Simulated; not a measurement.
# LiTaS2: what a guessed cell relaxes into, part 3 of 3

Aim: relax a trial structure of LiTaS2 and see where it ends.

DFT PBE, scalar-relativistic, plane waves, PAW. The steps go on from the part before.

### Step 5. Relaxation on the finer mesh

The end of the coarse run is made exact in the group found at a tolerance of 0.06 Å and reduced to its primitive cell.

input.yaml

```yaml
crystal:
  lattice:
    - [1.7270099605, 0.9970896656, 7.4703865002]
    - [-1.7270099605, 0.9970896656, 7.4703865002]
    - [0.0, -1.9941793311, 7.4703865002]
  atoms:
    - { symbol: Li, position: [0.2755884831, 0.2755884831, 0.2755884831] }
    - { symbol: Ta, position: [0.0743289057, 0.0743289057, 0.0743289057] }
    - { symbol: S, position: [0.671067377, 0.671067377, 0.671067377] }
    - { symbol: S, position: [0.1719450743, 0.1719450743, 0.1719450743] }
basis:
  ecutwfc: 420
kpoints:
  mp_grid: { grid: [12, 12, 12] }
hamiltonian:
  xc: pbe
scf:
  occupations: { method: gaussian, width: 0.02 }
output:
  forces: true
  stress: true
  eigenvalues: true
relax:
  adjacent_minimum: "off"
  f_tol: 0.01
  max_steps: 80
  cell: { stress_tol: 0.05 }
```

The run is started by

```sh
$ dft run input.yaml --threads 1 --pin off --max-ram 2560MiB --backend cpu --events-out ev --progress --plain --runs-dir out
```

Standard output:

```text
Warning: RAYON_NUM_THREADS=1 ignored (pool sized by the plan → 1); use --threads N
basis.fft_grid_basis auto: the FFT boxes are laid along the combinations [[1, 0, -1], [0, 1, -1], [0, 0, 1]] of the cell's own vectors, 3.454, 3.454 and 7.732 Å long. The dense box has 24×24×54 points. Along the cell's own vectors, as sized, it would have 54×54×54, 5.06 times as many. Of the 6 symmetry operations that the crystal satisfies within crystal.symmetry.tolerance (time reversal apart; of a slab, those that keep its plane) the dense box along the cell's own vectors carries 6, and the one as laid loses 4 of those. basis.fft_grid_basis: typed keeps the cell's own vectors: state it where this run's energies or levels are differenced outside the engine with another run's, or held beside a run that keeps those vectors.
Engine: dft, aarch64-unknown-linux-gnu
Pseudopotentials: kind: paw
Pseudopotential: Li, paw, valence charge 3, recommended cutoff 420 eV (normal), Li.paw
Pseudopotential: Ta, paw, valence charge 13, recommended cutoff 420 eV (normal), Ta.paw
Pseudopotential: S, paw, valence charge 6, recommended cutoff 420 eV (normal), S.paw
Functional definition: PBE
  parameter kappa = 0.804
  parameter beta = 0.06672455060314922
  exchange = pbe_x(kappa = kappa, mu = beta*pi^2/3)
  correlation = pbe_c(beta = beta)
Crystal: 4 atoms, lattice volume = 77.183 Å³
Basis set: ecut = 420 eV, 1459 PW (Γ), FFT grids on a1−a3, a2−a3, a3, exchange–correlation on 48×48×108 points (8 copies of the dense FFT grid, shifted against one another)
Bands: 18, of which v1, the nominal top of the filled ones, is band 14 counted from 1 (13 counted from 0)
Symmetry: 6 space group operations
Space group: R3m (ITA 160), of the structure as read, at distance tolerance 4.3e-5 Å
k-points: 189 of 1728 (time reversal used)
Non-local potential: Li, projectors of the file, l = 0: 3, l = 1: 2, l = 2: 1
Non-local potential: Ta, projectors of the file, l = 0: 3, l = 1: 2, l = 2: 2, l = 3: 1
Non-local potential: S, projectors of the file, l = 0: 2, l = 1: 2, l = 2: 2
PAW form: soft (Blöchl's): semilocal exchange-correlation on the pseudo side does not see the compensation charge
PAW one-centre angular grid: Li, 110 points (default); XC on 64 Gauss nodes
PAW one-centre angular grid: Ta, 590 points (default); XC on 64 Gauss nodes
PAW one-centre angular grid: S, 110 points (default); XC on 64 Gauss nodes
Initial density: superposition of atomic densities (neutral atoms: chi_scale 0, normalization atom), corrected by the library's trained network
Initial wavefunctions: pseudopotential atomic-orbital guess
Functional: x = pbe(κ = 0.804, μ = 0.2195149727645171), c = pbe(β = 0.06672455060314922)
SCF iter   1: F=—  HF=-11943.671084 eV  |F-HF|=—  |Δ(HF+E_count)|=         —  Δρ=6.43e-3  dr2=6.31e-2  ethr=1.77e-3  ⟨swp⟩=6.0  Hψ=18857  notcnv=0
preconditioner: auto → none  [insulator: Δε(μ)=0.306 eV  Ē_g=7.708 eV  σ=0.020 eV  W_gap=1.00  n_scr=16 (ndim 8)  ℏωp=17.9 eV  f_vac=0.011  D(μ)=0.00/eV (n_scr^D=0)  ε∞_Penn≈6.4]
SCF iter   2: F=—  HF=-11943.683147 eV  |F-HF|=—  |Δ(HF+E_count)|=   1.21e-2  Δρ=7.36e-3  dr2=2.02e-1  ethr=2.25e-4  ⟨swp⟩=3.0  Hψ=7610  notcnv=0  recentre
SCF iter   3: F=—  HF=-11943.664015 eV  |F-HF|=—  |Δ(HF+E_count)|=   1.91e-2  Δρ=4.38e-3  dr2=4.32e-2  ethr=2.25e-4  ⟨swp⟩=3.0  Hψ=6140  notcnv=0
SCF iter   4: F=—  HF=-11943.659911 eV  |F-HF|=—  |Δ(HF+E_count)|=   4.10e-3  Δρ=1.60e-3  dr2=2.04e-3  ethr=1.54e-4  ⟨swp⟩=2.0  Hψ=4621  notcnv=0
SCF iter   5: F=—  HF=-11943.660315 eV  |F-HF|=—  |Δ(HF+E_count)|=   4.04e-4  Δρ=6.84e-4  dr2=2.73e-4  ethr=7.27e-6  ⟨swp⟩=2.1  Hψ=4765  notcnv=0
SCF iter   6: F=—  HF=-11943.660463 eV  |F-HF|=—  |Δ(HF+E_count)|=   1.48e-4  Δρ=1.75e-4  dr2=1.89e-5  ethr=9.76e-7  ⟨swp⟩=2.3  Hψ=4855  notcnv=0
SCF iter   7: F=—  HF=-11943.660490 eV  |F-HF|=—  |Δ(HF+E_count)|=   2.76e-5  Δρ=4.51e-5  dr2=1.56e-6  ethr=6.76e-8  ⟨swp⟩=2.0  Hψ=4938  notcnv=0
SCF iter   8: F=-11943.660491 eV  HF=-11943.660491 eV  |F-HF|=4.67e-10  |Δ(HF+E_count)|=   3.78e-7  Δρ=9.98e-6  dr2=6.06e-8  ethr=3.57e-10  ⟨swp⟩=3.6  Hψ=14340  notcnv=0
SCF 1 converged in 8 iterations: F = -11943.660491 eV  dr2 = 6.06e-8
relax step   1: F+E_penalty+E_count = -11943.66049067 eV  Δ(F+E_penalty+E_count) = +0.000e0 eV  max|allowed force component| = 8.093e-3 eV/Å  Δτ_max = 0.0000 Å  P = +0.040 GPa  Ω = 77.183 Å³  (8 SCF iters, dr2 threshold 1.00e-7 eV, accepted)
Crystal: 4 atoms, lattice volume = 77.123 Å³
Basis set: ecut = 420 eV, 1471 PW (Γ), FFT grids on a1−a3, a2−a3, a3, exchange–correlation on 48×48×108 points (8 copies of the dense FFT grid, shifted against one another)
Initial density: handed on by an earlier stage of this run
Initial wavefunctions: those handed on with the density
iter 1 solved again at ethr=3.30e-7 eV; its pass at ethr=3.10e-3 eV (dr2=9.25e-5 eV) is discarded
SCF iter   1: F=—  HF=-11943.660586 eV  |F-HF|=—  |Δ(HF+E_count)|=         —  Δρ=2.39e-4  dr2=8.75e-5  ethr=3.30e-7  ⟨swp⟩=2.0  Hψ=19280  notcnv=0
preconditioner: auto → none  [insulator: Δε(μ)=0.329 eV  Ē_g=7.632 eV  σ=0.020 eV  W_gap=1.00  n_scr=16 (ndim 8)  ℏωp=17.9 eV  f_vac=0.014  D(μ)=0.00/eV (n_scr^D=0)  ε∞_Penn≈6.5]
SCF iter   2: F=—  HF=-11943.660628 eV  |F-HF|=—  |Δ(HF+E_count)|=   4.24e-5  Δρ=2.49e-4  dr2=2.53e-4  ethr=3.12e-7  ⟨swp⟩=2.0  Hψ=5573  notcnv=0
SCF iter   3: F=—  HF=-11943.660601 eV  |F-HF|=—  |Δ(HF+E_count)|=   2.69e-5  Δρ=1.53e-4  dr2=8.50e-5  ethr=3.12e-7  ⟨swp⟩=2.0  Hψ=4722  notcnv=0
SCF iter   4: F=—  HF=-11943.660593 eV  |F-HF|=—  |Δ(HF+E_count)|=   8.64e-6  Δρ=6.43e-5  dr2=2.04e-6  ethr=3.04e-7  ⟨swp⟩=1.2  Hψ=3455  notcnv=0
SCF iter   5: F=—  HF=-11943.660593 eV  |F-HF|=—  |Δ(HF+E_count)|=   2.73e-7  Δρ=2.79e-5  dr2=2.02e-7  ethr=7.28e-9  ⟨swp⟩=2.0  Hψ=4542  notcnv=0
SCF iter   6: F=-11943.660593 eV  HF=-11943.660593 eV  |F-HF|=5.12e-9  |Δ(HF+E_count)|=   1.32e-7  Δρ=5.81e-6  dr2=1.13e-8  ethr=2.74e-10  ⟨swp⟩=4.9  Hψ=11389  notcnv=0
SCF 2 converged in 6 iterations: F = -11943.660593 eV  dr2 = 1.13e-8
relax step   2: F+E_penalty+E_count = -11943.66059313 eV  Δ(F+E_penalty+E_count) = -1.025e-4 eV  max|allowed force component| = 8.155e-3 eV/Å  Δτ_max = 0.0027 Å  P = +0.056 GPa  Ω = 77.123 Å³  energy of the carried Pulay correction = +4.957e-6 eV  (6 SCF iters, dr2 threshold 7.68e-8 eV, accepted)
Crystal: 4 atoms, lattice volume = 77.269 Å³
Basis set: ecut = 420 eV, 1483 PW (Γ), FFT grids on a1−a3, a2−a3, a3, exchange–correlation on 48×48×108 points (8 copies of the dense FFT grid, shifted against one another)
iter 1 solved again at ethr=3.57e-7 eV; its pass at ethr=3.10e-3 eV (dr2=1.00e-4 eV) is discarded
SCF iter   1: F=—  HF=-11943.660587 eV  |F-HF|=—  |Δ(HF+E_count)|=         —  Δρ=1.80e-4  dr2=1.00e-4  ethr=3.57e-7  ⟨swp⟩=2.9  Hψ=18514  notcnv=0
preconditioner: auto → none  [insulator: Δε(μ)=0.328 eV  Ē_g=7.631 eV  σ=0.020 eV  W_gap=1.00  n_scr=16 (ndim 8)  ℏωp=17.9 eV  f_vac=0.014  D(μ)=0.00/eV (n_scr^D=0)  ε∞_Penn≈6.5]
SCF iter   2: F=—  HF=-11943.660693 eV  |F-HF|=—  |Δ(HF+E_count)|=   1.07e-4  Δρ=4.67e-4  dr2=8.78e-4  ethr=3.57e-7  ⟨swp⟩=2.0  Hψ=4922  notcnv=0
SCF iter   3: F=—  HF=-11943.660598 eV  |F-HF|=—  |Δ(HF+E_count)|=   9.52e-5  Δρ=7.04e-5  dr2=1.74e-5  ethr=3.57e-7  ⟨swp⟩=2.0  Hψ=4914  notcnv=0
SCF iter   4: F=—  HF=-11943.660595 eV  |F-HF|=—  |Δ(HF+E_count)|=   3.62e-6  Δρ=2.92e-5  dr2=1.59e-6  ethr=6.21e-8  ⟨swp⟩=2.0  Hψ=4550  notcnv=0
SCF iter   5: F=—  HF=-11943.660595 eV  |F-HF|=—  |Δ(HF+E_count)|=   1.18e-7  Δρ=1.15e-5  dr2=6.07e-8  ethr=5.68e-9  ⟨swp⟩=2.0  Hψ=4325  notcnv=0
SCF iter   6: F=-11943.660595 eV  HF=-11943.660595 eV  |F-HF|=1.67e-9  |Δ(HF+E_count)|=   3.94e-9  Δρ=2.89e-6  dr2=3.22e-9  ethr=3.85e-11  ⟨swp⟩=5.0  Hψ=12073  notcnv=0
SCF 3 converged in 6 iterations: F = -11943.660595 eV  dr2 = 3.22e-9
relax step   3: F+E_penalty+E_count = -11943.66059463 eV  Δ(F+E_penalty+E_count) = -1.499e-6 eV  max|allowed force component| = 1.255e-3 eV/Å  Δτ_max = 0.0023 Å  P = -0.043 GPa  Ω = 77.269 Å³  energy of the carried Pulay correction = -1.030e-5 eV  (6 SCF iters, dr2 threshold 1.08e-8 eV, accepted)
Crystal: 4 atoms, lattice volume = 77.212 Å³
iter 1 solved again at ethr=3.61e-8 eV; its pass at ethr=3.10e-3 eV (dr2=1.01e-5 eV) is discarded
SCF iter   1: F=—  HF=-11943.660588 eV  |F-HF|=—  |Δ(HF+E_count)|=         —  Δρ=5.62e-5  dr2=1.01e-5  ethr=3.61e-8  ⟨swp⟩=3.0  Hψ=18553  notcnv=0
preconditioner: auto → none  [insulator: Δε(μ)=0.328 eV  Ē_g=7.632 eV  σ=0.020 eV  W_gap=1.00  n_scr=16 (ndim 8)  ℏωp=17.9 eV  f_vac=0.014  D(μ)=0.00/eV (n_scr^D=0)  ε∞_Penn≈6.5]
SCF iter   2: F=—  HF=-11943.660620 eV  |F-HF|=—  |Δ(HF+E_count)|=   3.29e-5  Δρ=1.54e-4  dr2=9.73e-5  ethr=3.60e-8  ⟨swp⟩=2.0  Hψ=4922  notcnv=0
SCF iter   3: F=—  HF=-11943.660609 eV  |F-HF|=—  |Δ(HF+E_count)|=   1.18e-5  Δρ=1.79e-5  dr2=8.60e-7  ethr=3.60e-8  ⟨swp⟩=2.0  Hψ=4914  notcnv=0
SCF iter   4: F=—  HF=-11943.660609 eV  |F-HF|=—  |Δ(HF+E_count)|=   1.87e-7  Δρ=9.35e-6  dr2=2.90e-7  ethr=3.07e-9  ⟨swp⟩=2.0  Hψ=4687  notcnv=0
SCF iter   5: F=-11943.660609 eV  HF=-11943.660609 eV  |F-HF|=1.15e-9  |Δ(HF+E_count)|=   5.79e-8  Δρ=2.76e-6  dr2=4.77e-9  ethr=2.42e-11  ⟨swp⟩=4.0  Hψ=14120  notcnv=0
SCF 4 converged in 5 iterations: F = -11943.660609 eV  dr2 = 4.77e-9
relax step   4: F+E_penalty+E_count = -11943.66060873 eV  Δ(F+E_penalty+E_count) = -1.410e-5 eV  max|allowed force component| = 9.409e-4 eV/Å  Δτ_max = 0.0006 Å  P = -0.001 GPa  Ω = 77.212 Å³  energy of the carried Pulay correction = -4.374e-6 eV  (5 SCF iters, dr2 threshold 6.79e-9 eV, accepted)
Initial wavefunctions: pseudopotential atomic-orbital guess (no wavefunctions were taken with the density)
iter 1 solved again at ethr=1.46e-7 eV; its pass at ethr=3.10e-3 eV (dr2=4.08e-5 eV) is discarded
SCF iter   1: F=—  HF=-11943.660564 eV  |F-HF|=—  |Δ(HF+E_count)|=         —  Δρ=4.26e-5  dr2=3.59e-8  ethr=1.46e-7  ⟨swp⟩=3.0  Hψ=27016  notcnv=0
SCF iter   2: F=—  HF=-11943.660607 eV  |F-HF|=—  |Δ(HF+E_count)|=   4.34e-5  Δρ=2.15e-5  dr2=4.42e-8  ethr=1.28e-10  ⟨swp⟩=2.7  Hψ=6424  notcnv=0
SCF iter   3: F=—  HF=-11943.660611 eV  |F-HF|=—  |Δ(HF+E_count)|=   4.50e-6  Δρ=1.45e-5  dr2=2.35e-7  ethr=1.28e-10  ⟨swp⟩=2.0  Hψ=4917  notcnv=0  recentre
SCF iter   4: F=—  HF=-11943.660614 eV  |F-HF|=—  |Δ(HF+E_count)|=   2.14e-6  Δρ=3.54e-6  dr2=4.09e-10  ethr=1.28e-10  ⟨swp⟩=2.0  Hψ=4711  notcnv=0
SCF iter   5: F=-11943.660614 eV  HF=-11943.660614 eV  |F-HF|=1.31e-10  |Δ(HF+E_count)|=   1.80e-7  Δρ=3.75e-7  dr2=3.56e-11  ethr=1.00e-12  ⟨swp⟩=3.6  Hψ=14063  notcnv=0
SCF 5 converged in 5 iterations: F = -11943.660614 eV  dr2 = 3.56e-11
relax step   5: F+E_penalty+E_count = -11943.66061375 eV  Δ(F+E_penalty+E_count) = -5.017e-6 eV  max|allowed force component| = 9.241e-4 eV/Å  Δτ_max = 0.0000 Å  P = -0.001 GPa  Ω = 77.212 Å³  stress off target by 1.04e-3 GPa  SCF on the basis re-selected at this cell (its energy is not comparable with the rows above)  (5 SCF iters)
basis re-selected at this cell: Δ(F+E_penalty+E_count) = -5.017e-6 eV, ΔP = +0.000 GPa vs the last step (what re-selecting the basis moved, of the pressure what is left beyond the Pulay correction that the steps carried, after the strain that the cell walked since its last selection, with what the two solves' SCF thresholds leave and, on support functions, any second-order correction that the steps lacked; it is no measure of the basis error at this ecutwfc). This SCF's stress stands 1.04e-3 GPa from its target on what of the cell is left free (relax.cell.stress_tol is 5.00e-2 GPa) and its largest allowed force component is 9.24e-4 eV/Å (relax.f_tol is 1.00e-2 eV/Å): within both
SCF converged after 5 iterations
Free energy (F): -11943.660614 eV
Harris-Foulkes:  -11943.660614 eV  (|F-HF|=1.31e-10)
Internal energy: -11943.660614 eV  (E = F + TS)
E sigma→0 (E₀):  -11943.660614 eV
Fermi energy:    8.181548 eV
--- Per-component energies (eV) ---
  E_band       = -314.228422
  E_kinetic    = 601.773294
  E_local      = -1709.334945  (includes V_loc(G=0)·N_el)
  E_nonlocal   = 37.791129
  E_hartree    = 641.672241
  E_xc         = -423.113342
  E_vxc        = -392.292266  (∫ρ·V_xc dr)
  E_paw        = -9618.207443  (= ΣΔE_a)
  E_vpaw       = -135.510281  (= ΣTr[D̂ρ^β])
  E_aug_tail   = 0.000178  (compensation charges beyond the density's cutoff)
  E_ewald      = -1474.241725
  E_smearing   = -0.000000  (= −TS)
  E_closure    = -0.000000  (closes the sum)
  Σ components = -11943.660614   (vs F -11943.660614, Δ=0.00e0)
--- Forces (eV/Å), atoms counted from 1 ---
  atom   1  Li     0.00000000    -0.00000000    -0.00059485
  atom   2  Ta     0.00000000    -0.00000000    -0.00087062
  atom   3  S     -0.00000000     0.00000000     0.00054277
  atom   4  S     -0.00000000     0.00000000     0.00092451
  max |Σ_I F_I| component: 1.81e-6 eV/Å
--- Stress (GPa, compression-positive) ---
       -0.001042       0.000000       0.000000
        0.000000      -0.001042       0.000000
        0.000000      -0.000000      -0.000481
  P = ⅓ Tr σ = -0.0009 GPa (-0.009 kbar)
--- Band table (eV; the first three rows and the last of 189) ---
  k-point 0: bands = ["-60.4715", "-38.5528", "-27.0531", "-26.8780", "-26.8780", "-6.5798", "-4.6714", "1.7597", "3.9193", "4.8840", "4.8840", "7.3172", "7.3172", "7.3782", "9.0490", "9.0490", "10.8681", "10.8681"]
  k-point 1: bands = ["-60.4710", "-38.5525", "-27.0511", "-26.8905", "-26.8810", "-6.5191", "-4.6255", "1.8630", "3.8927", "4.6479", "4.8497", "6.7828", "7.2814", "7.7122", "8.9167", "9.0896", "10.6426", "10.9195"]
  k-point 2: bands = ["-60.4696", "-38.5519", "-27.0458", "-26.9244", "-26.8892", "-6.3476", "-4.4951", "2.1495", "3.5716", "4.3802", "4.7433", "6.0336", "7.2068", "7.7212", "8.7640", "9.2375", "10.4644", "11.0147"]
  k-point 188: bands = ["-60.4716", "-38.5528", "-27.0531", "-26.8780", "-26.8780", "-6.5625", "-4.7148", "1.9790", "3.7343", "4.8775", "4.8775", "7.1952", "7.3499", "7.3499", "9.0891", "9.0891", "10.6805", "10.6805"]
--- Relaxed structure (4 steps of the walk, 4 accepted, 1 SCFs on fresh bases) ---
  F+E_penalty+E_count = -11943.66061375 eV   max|allowed force component| = 9.241e-4 eV/Å   (the final SCF, on the basis selected at the relaxed cell)
  cell:  # Å, volume = 77.2124 Å³
    - [1.7256177642588204, 0.9962858807299307, 7.485264846829383]
    - [-1.7256177642588204, 0.9962858807299307, 7.485264846829383]
    - [5.0088421702289544e-33, -1.9925717614097616, 7.485264846836052]
  atoms:
    - { symbol: Li, position: [0.2754181833749755, 0.2754181833749755, 0.2754181833749755] }
    - { symbol: Ta, position: [0.0744315294734254, 0.0744315294734254, 0.07443152947342542] }
    - { symbol: S, position: [0.671205792885786, 0.671205792885786, 0.6712057928857859] }
    - { symbol: S, position: [0.17187433436581315, 0.17187433436581315, 0.17187433436581315] }
```

Wall time 2 min (1 thread of Arm Neoverse V2, shared host); peak memory 0.57 GiB.

The steps of the relaxation:

```
step  E - E(step 1) (eV/cell)  largest force component (eV/Å)  pressure (GPa)  volume (Å³)
   1                   0.0000                          0.0081            0.04        77.18
   2                  -0.0001                          0.0082            0.06        77.12
   3                  -0.0001                          0.0013           -0.04        77.27
   4                  -0.0001                          0.0009            0.00        77.21
   5                  -0.0001                          0.0009            0.00        77.21
```

Step 1 is the start. Step 5 repeats the geometry before it on a plane-wave basis chosen anew for that cell, so its energy need not be comparable with the rows above.

Lengths and angles in the start's conventional setting:

|  | before | after | change |
| --- | --- | --- | --- |
| a (Å) | 3.454 | 3.451 | -0.1 % |
| b (Å) | 3.454 | 3.451 | -0.1 % |
| c (Å) | 22.411 | 22.456 | +0.2 % |
| volume (Å³/atom) | 19.30 | 19.30 | 0.0 % |
| shortest distance (Å) | 2.188 | 2.188 | 0.0 % |
| space group (0.01 Å) | R3m | R3m | same |

The run keeps the 6 symmetry operations of the start, so it could not have lowered the symmetry.

### Step 6. Summary of results

What follows sums up all 3 parts. Changes of volume or cell count from the first structure of part 1.

| quantity | value |
| --- | --- |
| symmetry at the end (tolerance 0.02 Å) | space group R3m (No. 160) |
| conventional cell | a = 3.451 Å, b = 3.451 Å, c = 22.456 Å, α = 90.00°, β = 90.00°, γ = 120.00° |
| volume | 19.30 Å³/atom |
| energy over the elements | -0.65 eV/atom |
| gap on the mesh | 0.33 eV |

The space group R3m (No. 160) is kept, and the volume per atom shrinks by 6.0 % from the first guess. It lies below the elements, which doesn't yet make it stable: competing phases were not computed in this session. No finished test with a distortion of lower symmetry is shown, so the end may be a saddle point. Spin-orbit coupling is left out, which matters for the bands of Ta. Other magnetic orders were not searched.
